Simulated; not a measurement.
# C₃H₉FGeS₃: single points with varied inputs

Aim: run C₃H₉FGeS₃ under a spread of inputs, and see what each costs and gives.

Program: an electronic-structure code, Gaussian basis. Level of theory: the settings change from run to run. These are calculated values, not measurements.

## (1) The geometry

An earlier PBE0-D4 in a triple-zeta def2 set relaxation fixed the geometry.

SMILES `C[S][Ge]([F])([S]C)[S]C`, 17 atoms, charge 0, spin multiplicity 1.

Atoms are counted from 1 here; the program's logs count them from 0.

Bond lengths: C1–S2 1.818 Å, C1–H9 1.088 Å, C1–H10 1.090 Å, C1–H11 1.089 Å, S2–Ge3 2.187 Å, Ge3–F4 1.753 Å, Ge3–S5 2.209 Å, Ge3–S7 2.194 Å, S5–C6 1.817 Å, C6–H12 1.087 Å, C6–H13 1.089 Å, C6–H14 1.090 Å, S7–C8 1.814 Å, C8–H15 1.089 Å, C8–H16 1.090 Å, C8–H17 1.090 Å. Angles: S2–C1–H9 110.8°, S2–C1–H10 106.1°, S2–C1–H11 110.9°, H9–C1–H10 109.4°, H9–C1–H11 110.3°, H10–C1–H11 109.2°, C1–S2–Ge3 98.5°, S2–Ge3–F4 108.1°, S2–Ge3–S5 112.1°, S2–Ge3–S7 107.9°, F4–Ge3–S5 103.1°, F4–Ge3–S7 109.7°, S5–Ge3–S7 115.6°, Ge3–S5–C6 101.0°, S5–C6–H12 110.8°, S5–C6–H13 111.4°, S5–C6–H14 105.9°, H12–C6–H13 110.1° and more.

As a file:

```
C    -0.62052   -2.83819   -1.71443
S    -0.65801   -1.19847   -2.49760
Ge   -0.44389    0.02341   -0.69688
F    -1.59267   -0.55469    0.49438
S     1.50537   -0.29072    0.29407
C     1.04188   -0.09624    2.04016
S    -0.91341    2.09899   -1.23042
C     0.01068    2.99358    0.04913
H    -1.47328   -2.96944   -1.05104
H    -0.67890   -3.56181   -2.52711
H     0.31027   -2.98603   -1.16815
H     0.15556   -0.68192    2.27187
H     0.87533    0.95010    2.29211
H     1.88677   -0.47113    2.61749
H    -0.49841    2.93889    1.01049
H     0.04668    4.03329   -0.27530
H     1.02744    2.60997    0.13144
```

## (2) PBEsol/6-31G*

This run has D3(BJ) with three-body dispersion, high accuracy.

Contents of in.yaml:

```yaml
crystal:
  periodic: [false, false, false]
  atoms:
    - {symbol: C, position_ang: [-0.620519, -2.838189, -1.714428]}
    - {symbol: S, position_ang: [-0.658007, -1.198473, -2.497602]}
    - {symbol: Ge, position_ang: [-0.443889, 0.023406, -0.696884]}
    - {symbol: F, position_ang: [-1.592673, -0.554686, 0.494377]}
    - {symbol: S, position_ang: [1.505371, -0.290719, 0.294071]}
    - {symbol: C, position_ang: [1.041877, -0.096239, 2.040156]}
    - {symbol: S, position_ang: [-0.913415, 2.098987, -1.230419]}
    - {symbol: C, position_ang: [0.010684, 2.993585, 0.049131]}
    - {symbol: H, position_ang: [-1.473281, -2.969444, -1.051042]}
    - {symbol: H, position_ang: [-0.678902, -3.561808, -2.527107]}
    - {symbol: H, position_ang: [0.310274, -2.986030, -1.168151]}
    - {symbol: H, position_ang: [0.155564, -0.681915, 2.271866]}
    - {symbol: H, position_ang: [0.875331, 0.950104, 2.292111]}
    - {symbol: H, position_ang: [1.886771, -0.471126, 2.617486]}
    - {symbol: H, position_ang: [-0.498411, 2.938888, 1.010491]}
    - {symbol: H, position_ang: [0.046682, 4.033288, -0.275296]}
    - {symbol: H, position_ang: [1.027444, 2.609971, 0.131442]}
basis:
  gaussian: {orbitals: "6-31G*"}
hamiltonian: {xc: {name: PBEsol}, dispersion: d3bjatm}
accuracy: high
```

Command:

```bash
$ dft run in.yaml --threads 5 --pin off --events-out ev --progress --plain --max-ram 66560MiB --backend cpu
```

What it wrote:

```text
Functional definition: PBEsol
  name "PBEsol"
  cite "Perdew et al., Phys. Rev. Lett. 100, 136406 (2008) doi:10.1103/PhysRevLett.100.136406"
  cite "Perdew, Burke & Ernzerhof, Phys. Rev. Lett. 77, 3865 (1996) doi:10.1103/PhysRevLett.77.3865"
  parent pbesol
  exchange = pbesol_x
  correlation = pbesol_c
3802 factors; integrals over basis functions are off by at most 3.4e-8 eV
mean field evaluation 1: about -94837.2944 eV, gradient 7.5e1 eV
mean field evaluation 2: about -94814.9676 eV, gradient 1.3e2 eV
mean field evaluation 4: about -94849.0899 eV, gradient 7.5e0 eV
mean field evaluation 8: about -94849.1694 eV, gradient 3.1e-1 eV
mean field evaluation 16: about -94849.1696 eV, gradient 2.6e-4 eV
mean field -94849.16962621 eV, -3485.6426926869 hartree, gradient 7.3e-8 eV, S^2 0.000000; 0 other end points of the search recorded, 0 dependent functions left out
reference -94849.16963004 eV, -3485.6426928278 hartree; 58, 58 occupied and 112, 112 virtual orbitals, 3802 factors
Total energy: -94849.43685241 eV, -3485.6525130687 hartree
```

Wall time 9.5 s (5 threads of AMD EPYC 7R13, shared host); peak memory 0.84 GiB.

## (3) rPW86-PBE/def2-TZVPD

This run has charge -1, multiplicity 2, rVV10 dispersion, the search for lower states set to off.

Changes to in.yaml since step 2:

```diff
@@ -21,4 +21,7 @@
 basis:
-  gaussian: {orbitals: "6-31G*"}
-hamiltonian: {xc: {name: PBEsol}, dispersion: d3bjatm}
-accuracy: high
+  gaussian: {orbitals: def2-TZVPD}
+total_charge: -1
+magnetization: {spin_polarized: true, initial_magnetization: 1}
+hamiltonian: {xc: {name: rPW86-PBE}, dispersion: rvv10}
+scf: {lower_state_search: off}
+output: {forces: true}
```

Command:

```bash
$ dft run in.yaml --threads 5 --pin off --events-out ev --progress --plain --max-ram 66560MiB --backend cuda --devices 0, --max-vram 37GiB
```

What it wrote (excerpt; [...] marks lines left out):

```text
Functional definition: rPW86-PBE+rVV10
  name "rPW86-PBE+rVV10"
  cite "Murray, Lee & Langreth, J. Chem. Theory Comput. 5, 2754 (2009) doi:10.1021/ct900365q"
  cite "Perdew, Burke & Ernzerhof, Phys. Rev. Lett. 77, 3865 (1996) doi:10.1103/PhysRevLett.77.3865"
  cite "Vydrov & Van Voorhis, J. Chem. Phys. 133, 244103 (2010) doi:10.1063/1.3521275"
  cite "Sabatini, Gorni & de Gironcoli, Phys. Rev. B 87, 041108(R) (2013) doi:10.1103/PhysRevB.87.041108"
  parent "pbe"
[...]
2430 factors; their error is unknown
[...]
mean field -95057.50931356 eV, -3493.2990349793 hartree, gradient 5.6e-6 eV, S^2 0.750813; 0 other end points of the search recorded, 0 dependent functions left out
[...]
reference -95057.50947223 eV, -3493.2990408102 hartree; 59, 58 occupied and 365, 366 virtual orbitals, 2430 factors
Total energy: -95057.50947223 eV, -3493.2990408102 hartree
[...]
Atom 9 at    -0.678902    -3.561808    -2.527107 Å, force    -0.015340    -0.142383    -0.147564 eV/Å
Atom 10 at     0.310274    -2.986030    -1.168151 Å, force     0.182996    -0.046248     0.180381 eV/Å
Atom 11 at     0.155564    -0.681915     2.271866 Å, force    -0.291477    -0.135233     0.066253 eV/Å
Atom 12 at     0.875331     0.950104     2.292111 Å, force    -0.075555     0.270899     0.074434 eV/Å
Atom 13 at     1.886771    -0.471126     2.617486 Å, force     0.116020    -0.025640     0.079715 eV/Å
Atom 14 at    -0.498411     2.938888     1.010491 Å, force    -0.067276    -0.036744     0.291399 eV/Å
Atom 15 at     0.046682     4.033288    -0.275296 Å, force    -0.012609     0.176020    -0.057753 eV/Å
Atom 16 at     1.027444     2.609971     0.131442 Å, force     0.251931    -0.112995     0.103611 eV/Å
Dipole moment:    -0.258910    -0.169891     0.147760 e Å
Checks for a lower state left out: stability, starts, cluster_reference, orbital_swaps, neighbouring_geometries, increment
```

Wall time 15 s (1 × H100 (card shared with other runs) with 5 threads of AMD EPYC 7R13, shared host); peak host memory 1.1 GiB.

Largest force 2.322 eV/Å, ⟨S²⟩ 0.751.

## (4) B97/def2-SVPD

Options: a grid of angular degree 11, the search for lower states set to light.

Changes to in.yaml since step 3:

```diff
@@ -21,7 +21,5 @@
 basis:
-  gaussian: {orbitals: def2-TZVPD}
-total_charge: -1
-magnetization: {spin_polarized: true, initial_magnetization: 1}
-hamiltonian: {xc: {name: rPW86-PBE}, dispersion: rvv10}
-scf: {lower_state_search: off}
+  gaussian: {orbitals: def2-SVPD, final_grid: {core_spheres: 5, valence_spheres: 4, degree: 11}}
+hamiltonian: {xc: {name: B97}}
+scf: {lower_state_search: light}
 output: {forces: true}
```

Same command.

What it wrote (excerpt; [...] marks lines left out):

```text
Functional definition: B97
  name "B97"
  cite "Becke, J. Chem. Phys. 107, 8554 (1997) doi:10.1063/1.475007"
[...]
      + integral(e_c_pw_opposite_spin*poly(b97_u_opposite, cos0, cos1, cos2))
2640 factors; integrals over basis functions are off by at most 1.3e-3 eV
[...]
mean field -94972.46681636 eV, -3490.1737808510 hartree, gradient 6.9e-5 eV, S^2 0.000000; 0 other end points of the search recorded, 0 dependent functions left out
[...]
reference -94972.46686282 eV, -3490.1737825587 hartree; 58, 58 occupied and 216, 216 virtual orbitals, 2640 factors
Total energy: -94972.46686282 eV, -3490.1737825587 hartree
Atom 0 at    -0.620519    -2.838189    -1.714428 Å, force     0.025431    -0.111748     0.074372 eV/Å
Atom 1 at    -0.658007    -1.198473    -2.497602 Å, force     0.043033     0.333732    -0.628130 eV/Å
[...]
Atom 7 at     0.010684     2.993585     0.049131 Å, force     0.223369     0.297581     0.211996 eV/Å
Atom 8 at    -1.473281    -2.969444    -1.051042 Å, force    -0.372794    -0.148623     0.193214 eV/Å
Atom 9 at    -0.678902    -3.561808    -2.527107 Å, force     0.024926    -0.268120    -0.164346 eV/Å
Atom 10 at     0.310274    -2.986030    -1.168151 Å, force     0.318257    -0.056130     0.117684 eV/Å
Atom 11 at     0.155564    -0.681915     2.271866 Å, force    -0.316553    -0.173555     0.245048 eV/Å
Atom 12 at     0.875331     0.950104     2.292111 Å, force     0.004975     0.304403     0.027666 eV/Å
Atom 13 at     1.886771    -0.471126     2.617486 Å, force     0.249893    -0.109972     0.086120 eV/Å
Atom 14 at    -0.498411     2.938888     1.010491 Å, force    -0.127413    -0.062261     0.362463 eV/Å
Atom 15 at     0.046682     4.033288    -0.275296 Å, force     0.024833     0.363232    -0.101732 eV/Å
Atom 16 at     1.027444     2.609971     0.131442 Å, force     0.169115    -0.239523    -0.065134 eV/Å
Dipole moment:     0.294431     0.002443     0.420720 e Å
```

Run time: 9.5 s. Hardware: 1 × H100 (card shared with other runs) with 5 threads of AMD EPYC 7R13, shared host; peak host memory 0.96 GiB.

Largest force 0.788 eV/Å, dipole 2.47 D.

## (5) revPBE0/6-31G*

This run has a point charge of -1.00 e beside it, D4 dispersion, high accuracy.

Changes to in.yaml since step 4:

```diff
@@ -21,5 +21,5 @@
 basis:
-  gaussian: {orbitals: def2-SVPD, final_grid: {core_spheres: 5, valence_spheres: 4, degree: 11}}
-hamiltonian: {xc: {name: B97}}
-scf: {lower_state_search: light}
+  gaussian: {orbitals: "6-31G*", point_charges: [{charge: -1.00, position_ang: [5.378, 0.086, 0.007]}]}
+hamiltonian: {xc: {name: revPBE0}, dispersion: d4}
+accuracy: high
 output: {forces: true}
```

Command:

```bash
$ dft run in.yaml --threads 5 --pin off --events-out ev --progress --plain --max-ram 66560MiB --backend cpu
```

What it wrote (excerpt; [...] marks lines left out):

```text
Functional definition: revPBE0
  name "revPBE0"
  cite "Zhang & Yang, Phys. Rev. Lett. 80, 890 (1998) doi:10.1103/PhysRevLett.80.890"
  cite "Adamo & Barone, J. Chem. Phys. 110, 6158 (1999) doi:10.1063/1.478522"
  cite "Perdew, Burke & Ernzerhof, Phys. Rev. Lett. 77, 3865 (1996) doi:10.1103/PhysRevLett.77.3865"
[...]
3802 factors; integrals over basis functions are off by at most 3.4e-8 eV
[...]
mean field -94981.61364088 eV, -3490.5099204523 hartree, gradient 3.3e-8 eV, S^2 0.000000; 0 other end points of the search recorded, 0 dependent functions left out
[...]
reference -94981.61364445 eV, -3490.5099205834 hartree; 58, 58 occupied and 112, 112 virtual orbitals, 3802 factors
Total energy: -94982.89024020 eV, -3490.5568346119 hartree
Atom 0 at    -0.620519    -2.838189    -1.714428 Å, force     0.024739    -0.066494     0.038144 eV/Å
[...]
Atom 7 at     0.010684     2.993585     0.049131 Å, force     0.101490     0.000728     0.069824 eV/Å
Atom 8 at    -1.473281    -2.969444    -1.051042 Å, force    -0.073338    -0.046036     0.094121 eV/Å
Atom 9 at    -0.678902    -3.561808    -2.527107 Å, force     0.001339    -0.114252    -0.059569 eV/Å
Atom 10 at     0.310274    -2.986030    -1.168151 Å, force     0.092574    -0.007737     0.066264 eV/Å
Atom 11 at     0.155564    -0.681915     2.271866 Å, force    -0.107565    -0.024345     0.114357 eV/Å
Atom 12 at     0.875331     0.950104     2.292111 Å, force    -0.008535     0.111662     0.080414 eV/Å
Atom 13 at     1.886771    -0.471126     2.617486 Å, force     0.131124     0.005576     0.002913 eV/Å
Atom 14 at    -0.498411     2.938888     1.010491 Å, force    -0.025079    -0.007120     0.121356 eV/Å
Atom 15 at     0.046682     4.033288    -0.275296 Å, force     0.033579     0.113395    -0.003657 eV/Å
Atom 16 at     1.027444     2.609971     0.131442 Å, force     0.116396    -0.022208     0.023794 eV/Å
Dipole moment:     0.711509    -0.038409     0.591942 e Å
```

It took 16 s on 5 threads of AMD EPYC 7R13, shared host; peak memory 1.2 GiB.

Largest force 0.847 eV/Å, dipole 4.45 D.

## (6) RPA/cc-pVDZ

Options: coordinates scaled by 0.96, a point charge of 0.50 e beside it.

Contents of in.yaml:

```yaml
crystal:
  periodic: [false, false, false]
  atoms:
    - {symbol: C, position_ang: [-0.595699, -2.724662, -1.645851]}
    - {symbol: S, position_ang: [-0.631687, -1.150534, -2.397698]}
    - {symbol: Ge, position_ang: [-0.426134, 0.022470, -0.669009]}
    - {symbol: F, position_ang: [-1.528966, -0.532498, 0.474602]}
    - {symbol: S, position_ang: [1.445156, -0.279091, 0.282308]}
    - {symbol: C, position_ang: [1.000202, -0.092389, 1.958550]}
    - {symbol: S, position_ang: [-0.876878, 2.015027, -1.181202]}
    - {symbol: C, position_ang: [0.010256, 2.873841, 0.047165]}
    - {symbol: H, position_ang: [-1.414349, -2.850667, -1.009001]}
    - {symbol: H, position_ang: [-0.651746, -3.419335, -2.426023]}
    - {symbol: H, position_ang: [0.297863, -2.866589, -1.121425]}
    - {symbol: H, position_ang: [0.149341, -0.654638, 2.180991]}
    - {symbol: H, position_ang: [0.840318, 0.912100, 2.200426]}
    - {symbol: H, position_ang: [1.811300, -0.452281, 2.512787]}
    - {symbol: H, position_ang: [-0.478475, 2.821333, 0.970072]}
    - {symbol: H, position_ang: [0.044814, 3.871956, -0.264284]}
    - {symbol: H, position_ang: [0.986347, 2.505572, 0.126184]}
basis:
  gaussian: {orbitals: cc-pVDZ, point_charges: [{charge: 0.50, position_ang: [5.267, -0.564, 0.756]}]}
hamiltonian: {xc: {name: HF}}
correlation: {method: rpa}
```

The command is unchanged.

What it wrote:

```text
Functional definition: HF
  name "HF"
  cite "Fock, Z. Phys. 61, 126 (1930) doi:10.1007/BF01340294"
  parent pbe
  exchange = exact_x
  correlation = 0
1813 factors; integrals over basis functions are off by at most 1.2e-3 eV
mean field evaluation 1: about -94863.1618 eV, gradient 3.8e1 eV
mean field evaluation 2: about -94863.3291 eV, gradient 3.8e1 eV
mean field evaluation 4: about -94867.0084 eV, gradient 4.6e0 eV
mean field evaluation 8: about -94867.0794 eV, gradient 2.6e-1 eV
mean field -94867.07969503 eV, -3486.3008755760 hartree, gradient 1.1e-6 eV, S^2 0.000000; 0 other end points of the search recorded, 0 dependent functions left out
28 core orbitals not correlated: weight in the atoms' cores, before any rotation towards them, 1.000 or more for the frozen orbitals, at most 0.000 for the correlated occupied ones
reference -94867.07969503 eV, -3486.3008755760 hartree; 30, 30 occupied and 124, 124 virtual orbitals, 1813 factors
Total energy: -94901.97800680 eV, -3487.5833648787 hartree
```

Run time: 7 s. Hardware: 5 threads of AMD EPYC 7R13, shared host; peak memory 0.64 GiB.

## (7) SVWN5/def2-TZVP

This run has charge -1, multiplicity 2, atoms shaken by 0.03 Å.

Contents of in.yaml:

```yaml
crystal:
  periodic: [false, false, false]
  atoms:
    - {symbol: C, position_ang: [-0.598304, -2.838485, -1.681699]}
    - {symbol: S, position_ang: [-0.665914, -1.213911, -2.522787]}
    - {symbol: Ge, position_ang: [-0.458300, 0.057492, -0.703910]}
    - {symbol: F, position_ang: [-1.575494, -0.581863, 0.500635]}
    - {symbol: S, position_ang: [1.515828, -0.299748, 0.274047]}
    - {symbol: C, position_ang: [1.092285, -0.073791, 2.051899]}
    - {symbol: S, position_ang: [-0.862735, 2.167547, -1.254010]}
    - {symbol: C, position_ang: [0.040344, 2.980557, 0.124794]}
    - {symbol: H, position_ang: [-1.492202, -2.910151, -1.019775]}
    - {symbol: H, position_ang: [-0.673469, -3.506059, -2.529834]}
    - {symbol: H, position_ang: [0.318131, -2.964075, -1.208757]}
    - {symbol: H, position_ang: [0.141199, -0.673178, 2.298225]}
    - {symbol: H, position_ang: [0.881609, 0.931346, 2.282875]}
    - {symbol: H, position_ang: [1.880007, -0.451997, 2.652606]}
    - {symbol: H, position_ang: [-0.444208, 2.986838, 1.002081]}
    - {symbol: H, position_ang: [0.033098, 4.044034, -0.280004]}
    - {symbol: H, position_ang: [1.002899, 2.597712, 0.090393]}
basis:
  gaussian: {orbitals: def2-TZVP}
total_charge: -1
magnetization: {spin_polarized: true, initial_magnetization: 1}
hamiltonian: {xc: {name: SVWN5}}
output: {forces: true}
```

Command:

```bash
$ dft run in.yaml --threads 5 --pin off --events-out ev --progress --plain --max-ram 66560MiB --backend cuda --devices 0, --max-vram 37GiB
```

What it wrote (excerpt; [...] marks lines left out):

```text
Functional definition: SVWN5
  name "SVWN5"
  cite "Dirac, Proc. Camb. Phil. Soc. 26, 376 (1930) doi:10.1017/S0305004100016108"
  cite "Slater, Phys. Rev. 81, 385 (1951) doi:10.1103/PhysRev.81.385"
  cite "Vosko, Wilk & Nusair, Can. J. Phys. 58, 1200 (1980) doi:10.1139/p80-159"
[...]
2233 factors; their error is unknown
[...]
mean field -94760.81474882 eV, -3482.3957108319 hartree, gradient 2.8e-5 eV, S^2 0.750478; 5 other end points of the search recorded, 0 dependent functions left out
[...]
reference -94760.81479659 eV, -3482.3957125875 hartree; 59, 58 occupied and 278, 279 virtual orbitals, 2233 factors
Total energy: -94760.81479659 eV, -3482.3957125875 hartree
Atom 0 at    -0.598304    -2.838485    -1.681699 Å, force    -2.370075     1.248009    -0.877265 eV/Å
Atom 1 at    -0.665914    -1.213911    -2.522787 Å, force     0.028451    -0.073740    -0.819797 eV/Å
[...]
Atom 7 at     0.040344     2.980557     0.124794 Å, force    -0.519447     1.799594    -4.831794 eV/Å
Atom 8 at    -1.492202    -2.910151    -1.019775 Å, force     0.562967    -0.199473    -0.057102 eV/Å
Atom 9 at    -0.673469    -3.506059    -2.529834 Å, force    -0.155310    -0.638936    -0.284722 eV/Å
Atom 10 at     0.318131    -2.964075    -1.208757 Å, force     1.884395    -0.277347     1.341573 eV/Å
Atom 11 at     0.141199    -0.673178     2.298225 Å, force     0.905157     0.587368    -0.363441 eV/Å
Atom 12 at     0.881609     0.931346     2.282875 Å, force    -0.219273     1.789024     0.318595 eV/Å
Atom 13 at     1.880007    -0.451997     2.652606 Å, force     1.141166    -0.422593     0.591409 eV/Å
Atom 14 at    -0.444208     2.986838     1.002081 Å, force    -1.870152    -0.406576     3.649471 eV/Å
Atom 15 at     0.033098     4.044034    -0.280004 Å, force     0.249692    -0.807019     0.523334 eV/Å
Atom 16 at     1.002899     2.597712     0.090393 Å, force     2.312932    -0.847250     0.470982 eV/Å
Dipole moment:     0.102737    -0.100432     0.349386 e Å
```

It took 13 s on 1 × H100 (card shared with other runs) with 5 threads of AMD EPYC 7R13, shared host; peak host memory 0.9 GiB.

Largest force 5.182 eV/Å, ⟨S²⟩ 0.750.

## (8) wB97M-V/6-31G

Options: relativity set to scalar, the search for lower states set to light.

Contents of in.yaml:

```yaml
crystal:
  periodic: [false, false, false]
  atoms:
    - {symbol: C, position_ang: [-0.620519, -2.838189, -1.714428]}
    - {symbol: S, position_ang: [-0.658007, -1.198473, -2.497602]}
    - {symbol: Ge, position_ang: [-0.443889, 0.023406, -0.696884]}
    - {symbol: F, position_ang: [-1.592673, -0.554686, 0.494377]}
    - {symbol: S, position_ang: [1.505371, -0.290719, 0.294071]}
    - {symbol: C, position_ang: [1.041877, -0.096239, 2.040156]}
    - {symbol: S, position_ang: [-0.913415, 2.098987, -1.230419]}
    - {symbol: C, position_ang: [0.010684, 2.993585, 0.049131]}
    - {symbol: H, position_ang: [-1.473281, -2.969444, -1.051042]}
    - {symbol: H, position_ang: [-0.678902, -3.561808, -2.527107]}
    - {symbol: H, position_ang: [0.310274, -2.986030, -1.168151]}
    - {symbol: H, position_ang: [0.155564, -0.681915, 2.271866]}
    - {symbol: H, position_ang: [0.875331, 0.950104, 2.292111]}
    - {symbol: H, position_ang: [1.886771, -0.471126, 2.617486]}
    - {symbol: H, position_ang: [-0.498411, 2.938888, 1.010491]}
    - {symbol: H, position_ang: [0.046682, 4.033288, -0.275296]}
    - {symbol: H, position_ang: [1.027444, 2.609971, 0.131442]}
basis:
  gaussian: {orbitals: 6-31G}
hamiltonian: {xc: {name: wB97M-V}, pseudopotentials: {relativity: scalar}}
scf: {lower_state_search: light}
```

Command:

```bash
$ dft run in.yaml --threads 5 --pin off --events-out ev --progress --plain --max-ram 66560MiB --backend cpu
```

What it wrote (excerpt; [...] marks lines left out):

```text
Functional definition: wB97M-V
  name "wB97M-V"
  cite "Mardirossian & Head-Gordon, J. Chem. Phys. 144, 214110 (2016) doi:10.1063/1.4952647"
  cite "Becke, J. Chem. Phys. 107, 8554 (1997) doi:10.1063/1.475007"
  cite "Vydrov & Van Voorhis, J. Chem. Phys. 133, 244103 (2010) doi:10.1063/1.3521275"
  # Of w^i u^j: cxij and so on, Table III.
[...]
  gx(w, u) = 1 - cx + cx01*u + cx10*w
  gss(w, u) = css00 + css04*u^4 + css10*w + css20*w^2 + css43*w^4*u^3
  gos(w, u) = cos00 + cos10*w + (cos20 + cos21*u)*w^2 + (cos60 + cos61*u)*w^6
[...]
      + integral(e_c_pw_mod_opposite_spin*gos(b97_w_opposite, b97_u_opposite)) + vv10(b, c)
1423 factors; integrals over basis functions are off by at most 2.0e-4 eV
464 factors; integrals over basis functions are off by at most 3.7e-6 eV
[...]
mean field -95535.25965385 eV, -3510.8560361542 hartree, gradient 4.3e-5 eV, S^2 0.000000; 0 other end points of the search recorded, 0 dependent functions left out
reference -95535.25970380 eV, -3510.8560379899 hartree; 58, 58 occupied and 64, 64 virtual orbitals, 1423 factors
Total energy: -95535.25970380 eV, -3510.8560379899 hartree
Relativity: scalar
```

It took 13 s on 5 threads of AMD EPYC 7R13, shared host; peak memory 0.66 GiB.

(Continued in part 2 of 2.)
